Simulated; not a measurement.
# TiAl(110) (P4/mmm bulk, slab 6 Å thick) with one Hf in place of Ti in a 2 × 2 cell: what a tunnelling microscope would see

Aim: relax TiAl(110) (P4/mmm bulk, slab 6 Å thick) with one Hf in place of Ti in a 2 × 2 cell, then simulate its STM images at several biases.

Method: DFT PBE, scalar-relativistic, plane waves, PAW.

## (1) Starting point

It takes space group Pmm2 (No. 25, orthorhombic). The conventional cell has a = 8.025 Å, b = 8.118 Å, c = 26.019 Å, α = 90.00°, β = 90.00°, γ = 90.00°. Ti (site symmetry m) has 2 Ti at 2.84 Å and 6 Al at 2.85 Å as nearest neighbours. Around Al (site symmetry m) lie 2 Al at 2.84 Å and 6 Ti at 2.85 Å. Ti (site symmetry mm2) has 4 Ti at 2.84 Å and 8 Al at 2.85 Å as nearest neighbours. Only part of the 18 independent sites is listed.

Coordinates:

```cif
data_structure
_symmetry_space_group_name_H-M 'Pmm2'
_symmetry_Int_Tables_number 25
_cell_length_a 8.0251
_cell_length_b 8.1182
_cell_length_c 26.0188
_cell_angle_alpha 90.000
_cell_angle_beta 90.000
_cell_angle_gamma 90.000
_cell_volume 1695.11
loop_
_atom_site_label
_atom_site_type_symbol
_atom_site_symmetry_multiplicity
_atom_site_Wyckoff_symbol
_atom_site_fract_x
_atom_site_fract_y
_atom_site_fract_z
_atom_site_occupancy
Ti1 Ti 2 e 0.25000 0.00000 0.38434 1
Ti2 Ti 2 f 0.25000 0.50000 0.38434 1
Al1 Al 2 g 0.00000 0.25000 0.38434 1
Al2 Al 2 h 0.50000 0.25000 0.38434 1
Ti3 Ti 1 a 0.00000 0.00000 0.46145 1
Ti4 Ti 1 b 0.00000 0.50000 0.46145 1
Ti5 Ti 1 c 0.50000 0.00000 0.46145 1
Ti6 Ti 1 d 0.50000 0.50000 0.46145 1
Al3 Al 4 i 0.25000 0.25000 0.46145 1
Ti7 Ti 2 e 0.25000 0.00000 0.53855 1
Ti8 Ti 2 f 0.25000 0.50000 0.53855 1
Al4 Al 2 g 0.00000 0.25000 0.53855 1
Al5 Al 2 h 0.50000 0.25000 0.53855 1
Ti9 Ti 1 a 0.00000 0.00000 0.61566 1
Ti10 Ti 1 b 0.00000 0.50000 0.61566 1
Ti11 Ti 1 c 0.50000 0.00000 0.61566 1
Hf1 Hf 1 d 0.50000 0.50000 0.61566 1
Al6 Al 4 i 0.25000 0.25000 0.61566 1
```

Slab cut from the bulk at the bulk's listed lattice constants, lower half held.

## (2) Relaxing the atoms

Contents of input.yaml:

```yaml
crystal:
  lattice:
    - [8.02509628, 0.0, 0.0]
    - [0.0, 8.1182, 0.0]
    - [0.0, 0.0, 26.0188223751]
  atoms:
    - { symbol: Ti, position: [0.25, 0.0, 0.3843371485] }
    - { symbol: Ti, position: [0.25, 0.5, 0.3843371485] }
    - { symbol: Ti, position: [0.75, 0.0, 0.3843371485] }
    - { symbol: Ti, position: [0.75, 0.5, 0.3843371485] }
    - { symbol: Al, position: [0.0, 0.25, 0.3843371485] }
    - { symbol: Al, position: [0.0, 0.75, 0.3843371485] }
    - { symbol: Al, position: [0.5, 0.25, 0.3843371485] }
    - { symbol: Al, position: [0.5, 0.75, 0.3843371485] }
    - { symbol: Ti, position: [0.0, 0.0, 0.4614457193] }
    - { symbol: Ti, position: [0.0, 0.5, 0.4614457193] }
    - { symbol: Ti, position: [0.5, 0.0, 0.4614457193] }
    - { symbol: Ti, position: [0.5, 0.5, 0.4614457193] }
    - { symbol: Al, position: [0.25, 0.25, 0.4614457193] }
    - { symbol: Al, position: [0.25, 0.75, 0.4614457193] }
    - { symbol: Al, position: [0.75, 0.25, 0.4614457193] }
    - { symbol: Al, position: [0.75, 0.75, 0.4614457193] }
    - { symbol: Ti, position: [0.25, 0.0, 0.5385542807] }
    - { symbol: Ti, position: [0.25, 0.5, 0.5385542807] }
    - { symbol: Ti, position: [0.75, 0.0, 0.5385542807] }
    - { symbol: Ti, position: [0.75, 0.5, 0.5385542807] }
    - { symbol: Al, position: [0.0, 0.25, 0.5385542807] }
    - { symbol: Al, position: [0.0, 0.75, 0.5385542807] }
    - { symbol: Al, position: [0.5, 0.25, 0.5385542807] }
    - { symbol: Al, position: [0.5, 0.75, 0.5385542807] }
    - { symbol: Ti, position: [0.0, 0.0, 0.6156628515] }
    - { symbol: Ti, position: [0.0, 0.5, 0.6156628515] }
    - { symbol: Ti, position: [0.5, 0.0, 0.6156628515] }
    - { symbol: Hf, position: [0.5, 0.5, 0.6156628515] }
    - { symbol: Al, position: [0.25, 0.25, 0.6156628515] }
    - { symbol: Al, position: [0.25, 0.75, 0.6156628515] }
    - { symbol: Al, position: [0.75, 0.25, 0.6156628515] }
    - { symbol: Al, position: [0.75, 0.75, 0.6156628515] }
basis:
  ecutwfc: 420.0
  fft_grid_basis: typed
kpoints:
  mp_grid: { grid: [4, 4, 1] }
hamiltonian:
  xc: pbe
  pseudopotentials: { kind: paw }
scf:
  occupations: { method: gaussian, width: 0.1 }
output:
  forces: true
  eigenvalues: true
efield:
  axis: 3
  dipole_correction: true
  ramp_width: 0.04
relax:
  adjacent_minimum: "off"
  f_tol: 0.04
  max_steps: 40
  constraints: [{ sites: [0, 1, 2, 3, 4, 5, 6, 7, 8, 9, 10, 11, 12, 13, 14, 15] }]
```

On the command line:

```bash
$ dft run input.yaml --threads 4 --pin off --max-ram 8847MiB --backend cpu --events-out ev --progress --plain --runs-dir out
```

What it wrote:

```text
Warning: RAYON_NUM_THREADS=4 ignored (pool sized by the plan → 4); use --threads N
Engine: dft, aarch64-unknown-linux-gnu
Pseudopotentials: kind: paw
Pseudopotential: Ti, paw, valence charge 12, recommended cutoff 420 eV (normal), Ti.paw
Pseudopotential: Al, paw, valence charge 3, recommended cutoff 420 eV (normal), Al.paw
Pseudopotential: Hf, paw, valence charge 26, recommended cutoff 420 eV (normal), Hf.paw
Functional definition: PBE
  parameter kappa = 0.804
  parameter beta = 0.06672455060314922
  exchange = pbe_x(kappa = kappa, mu = beta*pi^2/3)
  correlation = pbe_c(beta = beta)
Crystal: 32 atoms, lattice volume = 1695.109 Å³
Basis set: ecut = 420 eV, 33131 PW (Γ), exchange–correlation on 108×120×360 points (8 copies of the dense FFT grid, shifted against one another)
Bands: 159, of which v1, the nominal top of the filled ones, is band 127 counted from 1 (126 counted from 0)
Symmetry: 4 space group operations
Space group: Pmm2 (ITA 25), of the structure as read, at distance tolerance 1.2e-4 Å
k-points: 9 of 16
Non-local potential: Ti, projectors of the file, l = 0: 3, l = 1: 2, l = 2: 3, l = 3: 1
Non-local potential: Al, projectors of the file, l = 0: 2, l = 1: 2, l = 2: 1
Non-local potential: Hf, projectors of the file, l = 0: 3, l = 1: 2, l = 2: 2, l = 3: 3
PAW form: soft (Blöchl's): semilocal exchange-correlation on the pseudo side does not see the compensation charge
PAW one-centre angular grid: Ti, 590 points (default); XC on 64 Gauss nodes
PAW one-centre angular grid: Al, 110 points (default); XC on 64 Gauss nodes
PAW one-centre angular grid: Hf, 590 points (default); XC on 64 Gauss nodes
Initial density: superposition of atomic densities (neutral atoms: chi_scale 0, normalization atom), corrected by the library's trained network
Initial wavefunctions: pseudopotential atomic-orbital guess
Functional: x = pbe(κ = 0.804, μ = 0.2195149727645171), c = pbe(β = 0.06672455060314922)
SCF iter   1: F=—  HF=-61815.742792 eV  |F-HF|=—  |Δ(HF+E_count)|=         —  Δρ=3.73e-3  dr2=1.43e0  ethr=1.77e-3  p=0.002 e·Å  D=1.81e-4 V/Å  ΔV_dip=-0.00 eV  dr2_dipole=1.94e-3  V_vac-E_F(+/−)=4.22/4.22 eV  ⟨swp⟩=7.9  Hψ=6142  notcnv=0
efield: sawtooth ramp at fractional position 0.9800 (placed from the atoms, in the widest stretch of the axis that holds none; the zero of the levels goes with the place), width 0.0400; the density the first Hamiltonian is built on has a dipole p = 0.002 e·Å; the dipole correction subtracts the counter field D = 1.81e-4 V/Å, which shifts the + side's vacuum level by -0.00 eV against the − side's; the planar-averaged density in the ramp window peaks in size at 8.4e-7 e/Å³
preconditioner: auto → LDOS  [metal: Δε(μ)=0.019 eV  Ē_g=4.557 eV  σ=0.100 eV  W_gap=0.11  n_scr=236 (ndim 8)  ℏωp=10.1 eV  f_vac=0.598  D(μ)=36.35/eV (n_scr^D=224)  β→1.0]
SCF iter   2: F=—  HF=-61815.694235 eV  |F-HF|=—  |Δ(HF+E_count)|=   4.86e-2  Δρ=1.24e-3  dr2=4.06e-2  ethr=5.61e-4  p=0.001 e·Å  D=1.57e-4 V/Å  ΔV_dip=-0.00 eV  dr2_dipole=4.33e-7  V_vac-E_F(+/−)=4.04/4.04 eV  ⟨swp⟩=2.0  Hψ=1728  notcnv=0  defer=102
SCF iter   3: F=—  HF=-61815.700675 eV  |F-HF|=—  |Δ(HF+E_count)|=   6.44e-3  Δρ=4.28e-4  dr2=4.41e-3  ethr=1.60e-5  p=0.003 e·Å  D=2.86e-4 V/Å  ΔV_dip=-0.01 eV  dr2_dipole=2.33e-7  V_vac-E_F(+/−)=4.03/4.04 eV  ⟨swp⟩=3.0  Hψ=2117  notcnv=0  defer=102
SCF iter   4: F=—  HF=-61815.701026 eV  |F-HF|=—  |Δ(HF+E_count)|=   3.52e-4  Δρ=1.26e-4  dr2=4.51e-4  ethr=1.74e-6  p=0.003 e·Å  D=3.38e-4 V/Å  ΔV_dip=-0.01 eV  dr2_dipole=1.05e-7  V_vac-E_F(+/−)=4.02/4.03 eV  ⟨swp⟩=2.9  Hψ=2280  notcnv=0  defer=68
SCF iter   5: F=—  HF=-61815.701026 eV  |F-HF|=—  |Δ(HF+E_count)|=   3.30e-7  Δρ=4.19e-5  dr2=4.97e-5  ethr=1.78e-7  p=0.003 e·Å  D=3.72e-4 V/Å  ΔV_dip=-0.01 eV  dr2_dipole=1.16e-6  V_vac-E_F(+/−)=4.02/4.03 eV  ⟨swp⟩=2.3  Hψ=2476  notcnv=0  defer=42
SCF iter   6: F=-61815.701035 eV  HF=-61815.701042 eV  |F-HF|=7.22e-6  |Δ(HF+E_count)|=   1.60e-5  Δρ=1.87e-5  dr2=1.17e-5  ethr=1.57e-8  p=0.004 e·Å  D=3.86e-4 V/Å  ΔV_dip=-0.01 eV  dr2_dipole=5.39e-8  V_vac-E_F(+/−)=4.02/4.03 eV  ⟨swp⟩=18.4  Hψ=7644  notcnv=0
SCF 1 converged in 6 iterations: F = -61815.701035 eV  dr2 = 1.17e-5
relax step   1: F+E_penalty+E_count = -61815.70103488 eV  Δ(F+E_penalty+E_count) = +0.000e0 eV  max|allowed force component| = 6.273e-1 eV/Å  Δτ_max = 0.0000 Å  (6 SCF iters, dr2 threshold 4.00e-5 eV, accepted)
[... 13 lines left out ...]
relax step   2: F+E_penalty+E_count = -61815.70385888 eV  Δ(F+E_penalty+E_count) = -2.824e-3 eV  max|allowed force component| = 8.230e-1 eV/Å  Δτ_max = 0.1920 Å  (7 SCF iters, dr2 threshold 2.46e-5 eV, accepted)
[... 10 lines left out ...]
relax step   3: F+E_penalty+E_count = -61815.81281220 eV  Δ(F+E_penalty+E_count) = -1.090e-1 eV  max|allowed force component| = 3.988e-2 eV/Å  Δτ_max = 0.1124 Å  (6 SCF iters, dr2 threshold 4.23e-5 eV, accepted)
[... 9 lines left out ...]
relax step   4: F+E_penalty+E_count = -61815.81282020 eV  Δ(F+E_penalty+E_count) = -7.998e-6 eV  max|allowed force component| = 4.041e-2 eV/Å  Δτ_max = 0.0000 Å  (5 SCF iters, accepted)
[... 9 lines left out ...]
relax step   5: F+E_penalty+E_count = -61815.81346973 eV  Δ(F+E_penalty+E_count) = -6.495e-4 eV  max|allowed force component| = 3.846e-3 eV/Å  Δτ_max = 0.0063 Å  (6 SCF iters, accepted)
SCF converged after 6 iterations
Free energy (F): -61815.813470 eV
Harris-Foulkes:  -61815.813470 eV  (|F-HF|=2.22e-7)
Internal energy: -61815.633017 eV  (E = F + TS)
E sigma→0 (E₀):  -61815.723243 eV
Entropy (-TS):   -0.180453 eV (-5.639 meV/atom)
Fermi energy:    0.795975 eV
Dipole field:    D = 0.000325 V/Å  (p = 0.003043 e·Å, saw-weighted, corrected)
Work function:   Φ+ = 4.0207 eV   Φ− = 4.0291 eV
Levels:          The Fermi level and band energies are counted from a zero that moves with the ramp; work functions are not
--- Per-component energies (eV) ---
  E_band       = -5235.030590
  E_kinetic    = 4851.286994
  E_local      = -209505.556176  (includes V_loc(G=0)·N_el)
  E_nonlocal   = -939.774407
  E_hartree    = 102051.006152
  E_xc         = -2381.095184
  E_vxc        = -2535.734243  (∫ρ·V_xc dr)
  E_paw        = -30126.399719  (= ΣΔE_a)
  E_vpaw       = -1207.258175  (= ΣTr[D̂ρ^β])
  E_aug_tail   = 0.001838  (compensation charges beyond the density's cutoff)
  E_efield     = 0.000000  (sawtooth field / dipole correction)
  E_vefield    = -0.013090  (∫n·V_field dr)
  E_ewald      = 74234.897484
  E_smearing   = -0.180453  (= −TS)
  E_closure    = -0.000000  (closes the sum)
  Σ components = -61815.813470   (vs F -61815.813470, Δ=0.00e0)
--- Forces (eV/Å), atoms counted from 1 ---
  atom   1  Ti     0.00881765     0.00000000     0.44280683
  atom   2  Ti     0.00250164     0.00000000     0.42783038
  atom   3  Ti    -0.00881765     0.00000000     0.44280683
  atom   4  Ti    -0.00250164     0.00000000     0.42783038
  atom   5  Al     0.00000000     0.00215355     0.06176169
  atom   6  Al     0.00000000    -0.00215355     0.06176169
  atom   7  Al     0.00000000    -0.00374185     0.06740504
  atom   8  Al     0.00000000     0.00374185     0.06740504
  atom   9  Ti     0.00000000    -0.00000000    -0.12945353
  atom  10  Ti     0.00000000    -0.00000000    -0.09870045
  atom  11  Ti     0.00000000    -0.00000000    -0.14647802
  atom  12  Ti     0.00000000    -0.00000000    -0.09535337
  atom  13  Al     0.01140588     0.00687308    -0.38314196
  atom  14  Al     0.01140588    -0.00687308    -0.38314196
  atom  15  Al    -0.01140588     0.00687308    -0.38314196
  atom  16  Al    -0.01140588    -0.00687308    -0.38314196
  atom  17  Ti    -0.00122864     0.00000000    -0.00009286
  atom  18  Ti    -0.00240769    -0.00000000    -0.00120098
  atom  19  Ti     0.00122864    -0.00000000    -0.00009286
  atom  20  Ti     0.00240769     0.00000000    -0.00120098
  atom  21  Al     0.00000000     0.00066834     0.00314603
  atom  22  Al     0.00000000    -0.00066834     0.00314603
  atom  23  Al     0.00000000    -0.00181308     0.00028654
  atom  24  Al     0.00000000     0.00181308     0.00028654
  atom  25  Ti     0.00000000    -0.00000000    -0.00384628
  atom  26  Ti     0.00000000    -0.00000000    -0.00240033
  atom  27  Ti     0.00000000    -0.00000000    -0.00044090
  atom  28  Hf     0.00000000     0.00000000     0.00361311
  atom  29  Al     0.00069698    -0.00029142     0.00045815
  atom  30  Al     0.00069698     0.00029142     0.00045815
  atom  31  Al    -0.00069698    -0.00029142     0.00045815
  atom  32  Al    -0.00069698     0.00029142     0.00045815
  max |Σ_I F_I| component: 9.04e-5 eV/Å
--- Band table (eV; the first three rows and the last of 9) ---
  k-point 0: bands = ["-61.3739", "-56.2027", "-56.2006", "-56.2004", "-56.1983", "-56.1321", "-56.1301", "-56.0896", "-55.7891", "-55.7784", "-55.7707", "-55.7634", "-55.7306", "-55.7222", "-55.7151", "-55.7056", "-32.6233", "-32.6201", "-32.6132", "-32.6100", "-32.5529", "-32.5473", "-32.5142", "-32.4330", "-32.4295", "-32.4287", "-32.4239", "-32.4163", "-32.4125", "-32.4109", "-32.4087", "-32.3741", "-32.3737", "-32.3703", "-32.3542", "-32.3332", "-32.3292", "-32.2052", "-32.1890", "-32.1878", "-32.1736", "-32.1552", "-32.1382", "-32.1372", "-32.1205", "-32.0942", "-32.0877", "-32.0681", "-32.0667", "-32.0620", "-32.0539", "-32.0502", "-32.0393", "-31.8744", "-31.8536", "-31.8520", "-31.8346", "-31.8341", "-31.8255", "-31.8180", "-31.8062", "-30.1569", "-29.9924", "-29.9396", "-11.4096", "-11.3991", "-11.3931", "-11.3583", "-11.3514", "-11.3039", "-11.3038", "-7.7474", "-6.4183", "-6.3346", "-5.4637", "-5.4493", "-5.2093", "-4.6911", "-4.6695", "-4.5066", "-4.2313", "-4.1564", "-3.9983", "-3.9252", "-3.8032", "-3.4839", "-2.7822", "-2.7305", "-2.3788", "-2.3145", "-1.8178", "-1.7830", "-1.5641", "-1.4725", "-1.2650", "-1.2403", "-1.1827", "-1.1616", "-0.8045", "-0.7168", "-0.6801", "-0.6792", "-0.6552", "-0.6409", "-0.5798", "-0.5624", "-0.4625", "-0.2916", "-0.2219", "-0.0412", "0.0130", "0.0382", "0.0617", "0.1239", "0.1688", "0.3115", "0.3673", "0.4105", "0.4208", "0.4274", "0.4376", "0.4655", "0.4691", "0.4945", "0.6302", "0.6378", "0.7121", "0.7242", "0.7584", "0.9801", "0.9834", "1.0875", "1.0906", "1.0995", "1.1457", "1.3079", "1.3147", "1.5535", "1.8657", "1.8981", "1.9055", "1.9149", "1.9634", "1.9738", "1.9791", "2.0046", "2.0436", "2.1190", "2.1568", "2.1793", "2.1862", "2.1954", "2.2710", "2.3291", "2.3564", "2.3844", "2.4077", "2.4199", "2.4480"]
[... 3 lines left out ...]
--- Relaxed structure (5 steps of the walk, 5 accepted, 0 SCFs on fresh bases) ---
  F+E_penalty+E_count = -61815.81346973 eV   max|allowed force component| = 3.846e-3 eV/Å
  atoms:
    - { symbol: Ti, position: [0.25, 0.0, 0.3843371485] }
    - { symbol: Ti, position: [0.25, 0.49999999999999994, 0.3843371485] }
    - { symbol: Ti, position: [0.75, 0.0, 0.3843371485] }
    - { symbol: Ti, position: [0.75, 0.49999999999999994, 0.3843371485] }
    - { symbol: Al, position: [0.0, 0.24999999999999997, 0.3843371485] }
    - { symbol: Al, position: [0.0, 0.7499999999999999, 0.3843371485] }
    - { symbol: Al, position: [0.5, 0.24999999999999997, 0.3843371485] }
    - { symbol: Al, position: [0.5, 0.7499999999999999, 0.3843371485] }
    - { symbol: Ti, position: [0.0, 0.0, 0.4614457193] }
    - { symbol: Ti, position: [0.0, 0.49999999999999994, 0.4614457193] }
    - { symbol: Ti, position: [0.5, 0.0, 0.4614457193] }
    - { symbol: Ti, position: [0.5, 0.49999999999999994, 0.4614457193] }
    - { symbol: Al, position: [0.25, 0.24999999999999997, 0.4614457193] }
    - { symbol: Al, position: [0.25, 0.7499999999999999, 0.4614457193] }
    - { symbol: Al, position: [0.75, 0.24999999999999997, 0.4614457193] }
    - { symbol: Al, position: [0.75, 0.7499999999999999, 0.4614457193] }
    - { symbol: Ti, position: [0.2496939947490865, -1.5675824364912183e-19, 0.5376731866573075] }
    - { symbol: Ti, position: [0.24907651488483035, 0.49999999999999994, 0.5378837551582144] }
    - { symbol: Ti, position: [0.7503060052509136, -1.5675824364912183e-19, 0.5376731866573075] }
    - { symbol: Ti, position: [0.7509234851151697, 0.49999999999999994, 0.5378837551582144] }
    - { symbol: Al, position: [-1.1999419553301833e-35, 0.24976812300371357, 0.5393321805809069] }
    - { symbol: Al, position: [-5.999709776650916e-36, 0.7502318769962862, 0.5393321805809069] }
    - { symbol: Al, position: [0.5, 0.24945776065339045, 0.5395189165716301] }
    - { symbol: Al, position: [0.5, 0.7505422393466094, 0.5395189165716301] }
    - { symbol: Ti, position: [0.0, -5.831689226075141e-19, 0.6123850228408386] }
    - { symbol: Ti, position: [0.0, 0.49999999999999994, 0.6126656205547991] }
    - { symbol: Ti, position: [0.5, -4.678710942582027e-19, 0.6130330795383948] }
    - { symbol: Hf, position: [0.5, 0.49999999999999994, 0.6185352277103879] }
    - { symbol: Al, position: [0.2470050828435198, 0.24647940315234357, 0.6146957171915312] }
    - { symbol: Al, position: [0.2470050828435198, 0.7535205968476562, 0.6146957171915312] }
    - { symbol: Al, position: [0.7529949171564803, 0.24647940315234357, 0.6146957171915312] }
    - { symbol: Al, position: [0.7529949171564803, 0.7535205968476562, 0.6146957171915312] }
```

Run time: 12 min. Hardware: 4 threads of Arm Neoverse N1, shared host; peak memory 5.6 GiB.

The steps of the relaxation:

```csv
step,E - E(step 1) (eV/cell),largest force component (eV/Å)
1,0.0000,0.6273
2,-0.0028,0.8230
3,-0.1118,0.0399
4,-0.1118,0.0404
5,-0.1124,0.0038
```

Step 1 is the start.

The cell repeats along c, and a dipole correction in the vacuum removes the field between the copies.

Atoms 1, 2, 3, 4, 5, 6, 7, 8, 9, 10, 11, 12, 13, 14, 15, 16 (counted from 1; the input counts from 0) are held at their places.

From the log: work function 4.02 eV.

(Part 1 of 2 ends here.)
